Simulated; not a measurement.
# TaSiH2+ (quintet): B2PLYP, RPA-PBE over vertical gaps between states and displaced geometries, def2-SVP

Aim: run TaSiH2+ (quintet) with these functionals over vertical gaps between states and displaced geometries, and hold them against the top wave-function level at the same points.

Method: def2-SVP, all electrons in the functionals, frozen cores in the correlation of double hybrids and RPA; program: unnamed code, Gaussian basis.

Plan: B2PLYP, RPA-PBE, at charge 1, quintet; charge 1, triplet; charge 1, septet; displaced geometry v1; displaced geometry v2.

15 further runs of the same task are left out: 4 that didn't finish, 11 set aside as unsound or not needed. Runs told in other sessions of the task aren't counted.

**1. The geometry**

The geometry is a PBE0/def2-TZVP stationary point (not a proven minimum). No spin-orbit coupling is included. Elements past krypton take def2 core potentials.

4 atoms, charge 1, spin multiplicity 5.

Atoms are counted from 1 here; the program's logs count them from 0.

Bond lengths: Ta1–Si2 2.479 Å, Si2–H3 1.486 Å, Si2–H4 1.486 Å. Angles: Ta1–Si2–H3 125.2°, Ta1–Si2–H4 125.2°, H3–Si2–H4 109.7°.

Coordinates:

| atom | x (Å) | y (Å) | z (Å) |
| --- | --- | --- | --- |
| Ta1 | 0.0000 | 0.0000 | 0.3618 |
| Si2 | 0.0000 | 0.0000 | -2.1175 |
| H3 | 0.0000 | -1.2150 | -2.9734 |
| H4 | 0.0000 | 1.2150 | -2.9734 |

No dispersion term is added.

The geometry shown and the zero of energy belong to the point charge 1, quintet. The yardstick, UCCSD(T), and other wave-function levels (R restricted, U unrestricted, valence and pair active spaces) come from earlier runs.

**2. B2PLYP, charge 1, quintet**

in.yaml

```yaml
crystal:
  periodic: [false, false, false]
  atoms:
    - {symbol: Ta, position_ang: [0.000000, 0.000000, 0.361791]}
    - {symbol: Si, position_ang: [0.000000, 0.000000, -2.117512]}
    - {symbol: H, position_ang: [0.000000, -1.215003, -2.973363]}
    - {symbol: H, position_ang: [0.000000, 1.215003, -2.973363]}
basis:
  gaussian: {orbitals: def2-SVP}
total_charge: 1
magnetization: {spin_polarized: true, initial_magnetization: 4}
hamiltonian: {xc: {name: B2PLYP}}
correlation: {electrons: outside_noble_gas}
```

Started as:

```
$ dft run in.yaml --threads 1 --pin off --events-out ev --progress --plain --max-ram 2393MiB
```

Output:

```text
Functional definition: B2PLYP
  name "B2PLYP"
  cite "Grimme, J. Chem. Phys. 124, 034108 (2006) doi:10.1063/1.2148954"
  cite "Becke, Phys. Rev. A 38, 3098 (1988) doi:10.1103/PhysRevA.38.3098"
  cite "Lee, Yang & Parr, Phys. Rev. B 37, 785 (1988) doi:10.1103/PhysRevB.37.785"
  parameter a = 0.53
  parameter c = 0.27
  exchange = (1 - a)*b88_x + a*exact_x
  correlation = (1 - c)*lyp_c + c*(mp2_os + mp2_ss)
587 factors; integrals over basis functions are off by at most 1.2e-3 eV
mean field evaluation 1: about -9434.9672 eV, gradient 1.6e1 eV
mean field evaluation 2: about -9434.9682 eV, gradient 1.6e1 eV
mean field evaluation 4: about -9436.9716 eV, gradient 1.7e0 eV
mean field evaluation 8: about -9437.0482 eV, gradient 2.3e-1 eV
mean field evaluation 16: about -9437.0506 eV, gradient 1.4e-3 eV
mean field evaluation 32: about -9437.0506 eV, gradient 9.1e-2 eV
mean field evaluation 64: about -9437.0532 eV, gradient 5.1e-1 eV
mean field -9437.05405361 eV, -346.8053398052 hartree, gradient 6.8e-10 eV, S^2 6.005089; 7 other end points of the search recorded, 0 dependent functions left out
9 core orbitals not correlated: weight in the atoms' cores, before any rotation towards them, 0.999 or more for the frozen orbitals, at most 0.000 for the correlated occupied ones
reference -9437.05418829 eV, -346.8053447546 hartree; 7, 3 occupied and 44, 48 virtual orbitals, 587 factors
second order -4.80186969 eV of doubles, -0.00000000 eV of singles
Total energy: -9438.35069311 eV, -346.8529904278 hartree
```

Wall time 34 s (1 thread of Arm Neoverse V1, shared host).

From the report: ⟨S²⟩ of the determinant 6.005 (pure quintet: 6.00).

**3. B2PLYP, charge 1, triplet**

in.yaml: that of step 2 with these lines changed.

```diff
@@ -10,3 +10,3 @@
 total_charge: 1
-magnetization: {spin_polarized: true, initial_magnetization: 4}
+magnetization: {spin_polarized: true, initial_magnetization: 2}
 hamiltonian: {xc: {name: B2PLYP}}
```

Launched as before.

Output, shortened:

```text
Functional definition: B2PLYP
  name "B2PLYP"
  cite "Grimme, J. Chem. Phys. 124, 034108 (2006) doi:10.1063/1.2148954"
  cite "Becke, Phys. Rev. A 38, 3098 (1988) doi:10.1103/PhysRevA.38.3098"
  cite "Lee, Yang & Parr, Phys. Rev. B 37, 785 (1988) doi:10.1103/PhysRevB.37.785"
[...]
587 factors; integrals over basis functions are off by at most 1.2e-3 eV
[...]
mean field -9436.68910984 eV, -346.7919283692 hartree, gradient 6.1e-10 eV, S^2 2.814009; 23 other end points of the search recorded, 0 dependent functions left out
9 core orbitals not correlated: weight in the atoms' cores, before any rotation towards them, 0.999 or more for the frozen orbitals, at most 0.000 for the correlated occupied ones
reference -9436.68924379 eV, -346.7919332916 hartree; 6, 4 occupied and 45, 47 virtual orbitals, 587 factors
second order -4.94000456 eV of doubles, -0.00000000 eV of singles
Total energy: -9438.02304502 eV, -346.8409495828 hartree
```

It took 2.6 min on 1 thread of Arm Neoverse V1, shared host.

From the report: ⟨S²⟩ of the determinant 2.814 (pure triplet: 2.00). The determinant of B2PLYP (⟨S²⟩ 2.81) is far from a pure spin state, so its energy mixes those of several spin states; that is harmless only where they are near-degenerate.

From charge 1, quintet: +31.6 kJ/mol.

**4. B2PLYP, charge 1, septet**

in.yaml: that of step 3 with these lines changed.

```diff
@@ -10,3 +10,3 @@
 total_charge: 1
-magnetization: {spin_polarized: true, initial_magnetization: 2}
+magnetization: {spin_polarized: true, initial_magnetization: 6}
 hamiltonian: {xc: {name: B2PLYP}}
```

The command is unchanged.

Output, shortened:

```text
Functional definition: B2PLYP
  name "B2PLYP"
  cite "Grimme, J. Chem. Phys. 124, 034108 (2006) doi:10.1063/1.2148954"
  cite "Becke, Phys. Rev. A 38, 3098 (1988) doi:10.1103/PhysRevA.38.3098"
  cite "Lee, Yang & Parr, Phys. Rev. B 37, 785 (1988) doi:10.1103/PhysRevB.37.785"
[...]
587 factors; integrals over basis functions are off by at most 1.2e-3 eV
[...]
mean field -9434.03976742 eV, -346.6945668310 hartree, gradient 6.9e-6 eV, S^2 12.004013; 6 other end points of the search recorded, 0 dependent functions left out
9 core orbitals not correlated: weight in the atoms' cores, before any rotation towards them, 0.999 or more for the frozen orbitals, at most 0.001 for the correlated occupied ones
reference -9434.03990309 eV, -346.6945718166 hartree; 8, 2 occupied and 43, 49 virtual orbitals, 587 factors
second order -3.97113819 eV of doubles, -0.00000000 eV of singles
Total energy: -9435.11211040 eV, -346.7339747085 hartree
```

It took 7 s on 1 thread of Arm Neoverse V1, shared host.

From the report: ⟨S²⟩ of the determinant 12.004 (pure septet: 12.00).

From charge 1, quintet: +312.5 kJ/mol.

**5. B2PLYP, displaced geometry v1**

in.yaml

```yaml
crystal:
  periodic: [false, false, false]
  atoms:
    - {symbol: Ta, position_ang: [0.000152, 0.002036, 0.363646]}
    - {symbol: Si, position_ang: [-0.000682, -0.014107, -2.126810]}
    - {symbol: H, position_ang: [0.047282, -1.169800, -3.025274]}
    - {symbol: H, position_ang: [-0.055495, 1.197392, -2.995471]}
basis:
  gaussian: {orbitals: def2-SVP}
total_charge: 1
magnetization: {spin_polarized: true, initial_magnetization: 4}
hamiltonian: {xc: {name: B2PLYP}}
correlation: {electrons: outside_noble_gas}
```

The command is unchanged.

Output, shortened:

```text
Functional definition: B2PLYP
  name "B2PLYP"
  cite "Grimme, J. Chem. Phys. 124, 034108 (2006) doi:10.1063/1.2148954"
  cite "Becke, Phys. Rev. A 38, 3098 (1988) doi:10.1103/PhysRevA.38.3098"
  cite "Lee, Yang & Parr, Phys. Rev. B 37, 785 (1988) doi:10.1103/PhysRevB.37.785"
[...]
587 factors; integrals over basis functions are off by at most 1.2e-3 eV
[...]
mean field -9437.05003497 eV, -346.8051921228 hartree, gradient 1.9e-9 eV, S^2 6.005134; 6 other end points of the search recorded, 0 dependent functions left out
9 core orbitals not correlated: weight in the atoms' cores, before any rotation towards them, 0.999 or more for the frozen orbitals, at most 0.000 for the correlated occupied ones
reference -9437.05016950 eV, -346.8051970669 hartree; 7, 3 occupied and 44, 48 virtual orbitals, 587 factors
second order -4.77998735 eV of doubles, -0.00000000 eV of singles
Total energy: -9438.34076609 eV, -346.8526256166 hartree
```

It took 25 s on 1 thread of Arm Neoverse V1, shared host.

From the report: ⟨S²⟩ of the determinant 6.005 (pure quintet: 6.00).

From charge 1, quintet: +1.0 kJ/mol.

**6. B2PLYP, displaced geometry v2**

in.yaml

```yaml
crystal:
  periodic: [false, false, false]
  atoms:
    - {symbol: Ta, position_ang: [0.022387, -0.000621, 0.360129]}
    - {symbol: Si, position_ang: [-0.142487, 0.007753, -2.107581]}
    - {symbol: H, position_ang: [-0.065867, -1.239674, -2.971612]}
    - {symbol: H, position_ang: [0.017242, 1.135063, -2.953398]}
basis:
  gaussian: {orbitals: def2-SVP}
total_charge: 1
magnetization: {spin_polarized: true, initial_magnetization: 4}
hamiltonian: {xc: {name: B2PLYP}}
correlation: {electrons: outside_noble_gas}
```

The command is unchanged.

Output, shortened:

```text
Functional definition: B2PLYP
  name "B2PLYP"
  cite "Grimme, J. Chem. Phys. 124, 034108 (2006) doi:10.1063/1.2148954"
  cite "Becke, Phys. Rev. A 38, 3098 (1988) doi:10.1103/PhysRevA.38.3098"
  cite "Lee, Yang & Parr, Phys. Rev. B 37, 785 (1988) doi:10.1103/PhysRevB.37.785"
[...]
588 factors; integrals over basis functions are off by at most 1.0e-3 eV
[...]
mean field -9436.96950535 eV, -346.8022327140 hartree, gradient 6.5e-9 eV, S^2 6.005073; 6 other end points of the search recorded, 0 dependent functions left out
9 core orbitals not correlated: weight in the atoms' cores, before any rotation towards them, 0.999 or more for the frozen orbitals, at most 0.000 for the correlated occupied ones
reference -9436.96963946 eV, -346.8022376425 hartree; 7, 3 occupied and 44, 48 virtual orbitals, 588 factors
second order -4.79772557 eV of doubles, -0.00000000 eV of singles
Total energy: -9438.26502537 eV, -346.8498421965 hartree
```

Run time: 28 s. Hardware: 1 thread of Arm Neoverse V1, shared host.

From the report: ⟨S²⟩ of the determinant 6.005 (pure quintet: 6.00).

From charge 1, quintet: +8.3 kJ/mol.

**7. RPA-PBE, charge 1, quintet**

in.yaml

```yaml
crystal:
  periodic: [false, false, false]
  atoms:
    - {symbol: Ta, position_ang: [0.000000, 0.000000, 0.361791]}
    - {symbol: Si, position_ang: [0.000000, 0.000000, -2.117512]}
    - {symbol: H, position_ang: [0.000000, -1.215003, -2.973363]}
    - {symbol: H, position_ang: [0.000000, 1.215003, -2.973363]}
basis:
  gaussian: {orbitals: def2-SVP}
total_charge: 1
magnetization: {spin_polarized: true, initial_magnetization: 4}
hamiltonian: {xc: {name: PBE}}
correlation: {method: rpa, electrons: outside_noble_gas}
```

The command is unchanged.

Output, shortened:

```text
Functional definition: PBE
  name "PBE"
  cite "Perdew, Burke & Ernzerhof, Phys. Rev. Lett. 77, 3865 (1996) doi:10.1103/PhysRevLett.77.3865"
  parent pbe
[...]
587 factors; integrals over basis functions are off by at most 1.2e-3 eV
[...]
mean field -9443.78999348 eV, -347.0528810295 hartree, gradient 2.3e-9 eV, S^2 6.005996; 17 other end points of the search recorded, 0 dependent functions left out
9 core orbitals not correlated: weight in the atoms' cores, before any rotation towards them, 1.000 or more for the frozen orbitals, at most 0.000 for the correlated occupied ones
reference -9415.67052102 eV, -346.0195094768 hartree; 7, 3 occupied and 44, 48 virtual orbitals, 587 factors
Total energy: -9424.20004395 eV, -346.3329636629 hartree
```

Run time: 40 s. Hardware: 1 thread of Arm Neoverse V1, shared host.

From the report: ⟨S²⟩ of the determinant 6.006 (pure quintet: 6.00).

**8. RPA-PBE, charge 1, triplet**

in.yaml: that of step 7 with these lines changed.

```diff
@@ -10,3 +10,3 @@
 total_charge: 1
-magnetization: {spin_polarized: true, initial_magnetization: 4}
+magnetization: {spin_polarized: true, initial_magnetization: 2}
 hamiltonian: {xc: {name: PBE}}
```

The command is unchanged.

Output, shortened:

```text
Functional definition: PBE
  name "PBE"
  cite "Perdew, Burke & Ernzerhof, Phys. Rev. Lett. 77, 3865 (1996) doi:10.1103/PhysRevLett.77.3865"
  parent pbe
[...]
587 factors; integrals over basis functions are off by at most 1.2e-3 eV
[...]
mean field -9443.47072599 eV, -347.0411481659 hartree, gradient 6.3e-9 eV, S^2 2.305170; 31 other end points of the search recorded, 0 dependent functions left out
9 core orbitals not correlated: weight in the atoms' cores, before any rotation towards them, 1.000 or more for the frozen orbitals, at most 0.000 for the correlated occupied ones
reference -9414.61743514 eV, -345.9808092844 hartree; 6, 4 occupied and 45, 47 virtual orbitals, 587 factors
Total energy: -9423.88220550 eV, -346.3212833153 hartree
```

Wall time 2.3 min (1 thread of Arm Neoverse V1, shared host).

From the report: ⟨S²⟩ of the determinant 2.305 (pure triplet: 2.00).

From charge 1, quintet: +30.7 kJ/mol.

**9. RPA-PBE, charge 1, septet**

in.yaml: that of step 8 with these lines changed.

```diff
@@ -10,3 +10,3 @@
 total_charge: 1
-magnetization: {spin_polarized: true, initial_magnetization: 2}
+magnetization: {spin_polarized: true, initial_magnetization: 6}
 hamiltonian: {xc: {name: PBE}}
```

Same command.

Output, shortened:

```text
Functional definition: PBE
  name "PBE"
  cite "Perdew, Burke & Ernzerhof, Phys. Rev. Lett. 77, 3865 (1996) doi:10.1103/PhysRevLett.77.3865"
  parent pbe
[...]
587 factors; integrals over basis functions are off by at most 1.2e-3 eV
[...]
mean field -9440.79214114 eV, -346.9427119881 hartree, gradient 6.0e-6 eV, S^2 12.001843; 16 other end points of the search recorded, 0 dependent functions left out
9 core orbitals not correlated: weight in the atoms' cores, before any rotation towards them, 0.999 or more for the frozen orbitals, at most 0.000 for the correlated occupied ones
reference -9413.29755651 eV, -345.9323046395 hartree; 8, 2 occupied and 43, 49 virtual orbitals, 587 factors
Total energy: -9421.15553330 eV, -346.2210799602 hartree
```

Wall time 22 s (1 thread of Arm Neoverse V1, shared host).

From the report: ⟨S²⟩ of the determinant 12.002 (pure septet: 12.00).

From charge 1, quintet: +293.8 kJ/mol.

**10. RPA-PBE, displaced geometry v1**

in.yaml

```yaml
crystal:
  periodic: [false, false, false]
  atoms:
    - {symbol: Ta, position_ang: [0.000152, 0.002036, 0.363646]}
    - {symbol: Si, position_ang: [-0.000682, -0.014107, -2.126810]}
    - {symbol: H, position_ang: [0.047282, -1.169800, -3.025274]}
    - {symbol: H, position_ang: [-0.055495, 1.197392, -2.995471]}
basis:
  gaussian: {orbitals: def2-SVP}
total_charge: 1
magnetization: {spin_polarized: true, initial_magnetization: 4}
hamiltonian: {xc: {name: PBE}}
correlation: {method: rpa, electrons: outside_noble_gas}
```

Same command.

Output, shortened:

```text
Functional definition: PBE
  name "PBE"
  cite "Perdew, Burke & Ernzerhof, Phys. Rev. Lett. 77, 3865 (1996) doi:10.1103/PhysRevLett.77.3865"
  parent pbe
[...]
587 factors; integrals over basis functions are off by at most 1.2e-3 eV
[...]
mean field -9443.77302189 eV, -347.0522573353 hartree, gradient 7.8e-7 eV, S^2 6.006086; 13 other end points of the search recorded, 0 dependent functions left out
9 core orbitals not correlated: weight in the atoms' cores, before any rotation towards them, 1.000 or more for the frozen orbitals, at most 0.000 for the correlated occupied ones
reference -9415.67254235 eV, -346.0195837593 hartree; 7, 3 occupied and 44, 48 virtual orbitals, 587 factors
Total energy: -9424.19578679 eV, -346.3328072153 hartree
```

It took 30 s on 1 thread of Arm Neoverse V1, shared host.

From the report: ⟨S²⟩ of the determinant 6.006 (pure quintet: 6.00).

From charge 1, quintet: +0.4 kJ/mol.

**11. RPA-PBE, displaced geometry v2**

in.yaml

```yaml
crystal:
  periodic: [false, false, false]
  atoms:
    - {symbol: Ta, position_ang: [0.022387, -0.000621, 0.360129]}
    - {symbol: Si, position_ang: [-0.142487, 0.007753, -2.107581]}
    - {symbol: H, position_ang: [-0.065867, -1.239674, -2.971612]}
    - {symbol: H, position_ang: [0.017242, 1.135063, -2.953398]}
basis:
  gaussian: {orbitals: def2-SVP}
total_charge: 1
magnetization: {spin_polarized: true, initial_magnetization: 4}
hamiltonian: {xc: {name: PBE}}
correlation: {method: rpa, electrons: outside_noble_gas}
```

The command is unchanged.

Output, shortened:

```text
Functional definition: PBE
  name "PBE"
  cite "Perdew, Burke & Ernzerhof, Phys. Rev. Lett. 77, 3865 (1996) doi:10.1103/PhysRevLett.77.3865"
  parent pbe
[...]
588 factors; integrals over basis functions are off by at most 1.0e-3 eV
[...]
mean field -9443.69293104 eV, -347.0493140508 hartree, gradient 1.7e-8 eV, S^2 6.005851; 12 other end points of the search recorded, 0 dependent functions left out
9 core orbitals not correlated: weight in the atoms' cores, before any rotation towards them, 1.000 or more for the frozen orbitals, at most 0.000 for the correlated occupied ones
reference -9415.58665519 eV, -346.0164274644 hartree; 7, 3 occupied and 44, 48 virtual orbitals, 588 factors
Total energy: -9424.11208879 eV, -346.3297313704 hartree
```

Run time: 33 s. Hardware: 1 thread of Arm Neoverse V1, shared host.

From the report: ⟨S²⟩ of the determinant 6.006 (pure quintet: 6.00).

From charge 1, quintet: +8.5 kJ/mol.

**12. The comparison**

No level is safe as a reference over these points; UCCSD(T) serves as a yardstick only. It comes from earlier runs at the same points. Energies in kJ/mol, counted from charge 1, quintet; blanks weren't run or aren't comparable.

| level | quintet to triplet | quintet to septet | displacement v1 | displacement v2 |
| --- | --- | --- | --- | --- |
| UCCSD(T) | 27.1 | 281.9 | 0.7 | 8.1 |
| B2PLYP | 31.6 | 312.5 | 1.0 | 8.3 |
| RPA-PBE | 30.7 | 293.8 | 0.4 | 8.5 |

Largest miss and mean time a point (UCCSD(T) took 55 s a point; shared hosts):

| level | largest miss (kJ/mol) | where | time a point |
| --- | --- | --- | --- |
| B2PLYP | +30.6 | quintet to septet | 50 s |
| RPA-PBE | +11.8 | quintet to septet | 52 s |

**13. Outcome**

| quantity | value |
| --- | --- |
| quintet to triplet, UCCSD(T) | 27.1 kJ/mol |
| quintet to septet, UCCSD(T) | 281.9 kJ/mol |
| displacement v1, UCCSD(T) | 0.7 kJ/mol |
| displacement v2, UCCSD(T) | 8.1 kJ/mol |
| largest miss, B2PLYP | +30.6 kJ/mol (quintet to septet) |
| largest miss, RPA-PBE | +11.8 kJ/mol (quintet to septet) |

What this shows: Of the functionals, RPA-PBE keep the smallest largest miss at the points compared (at most 11.8 kJ/mol) and B2PLYP strays most (30.6 kJ/mol, at quintet to septet). B2PLYP, RPA-PBE clearly break the spin symmetry at some points (⟨S²⟩ up to 0.81 above the pure value), so energy there is bought with a mixed spin. Functionals and the yardstick converge differently with the basis, so part of each miss in def2-SVP is the basis. The yardstick itself may be off where one determinant is a poor start.
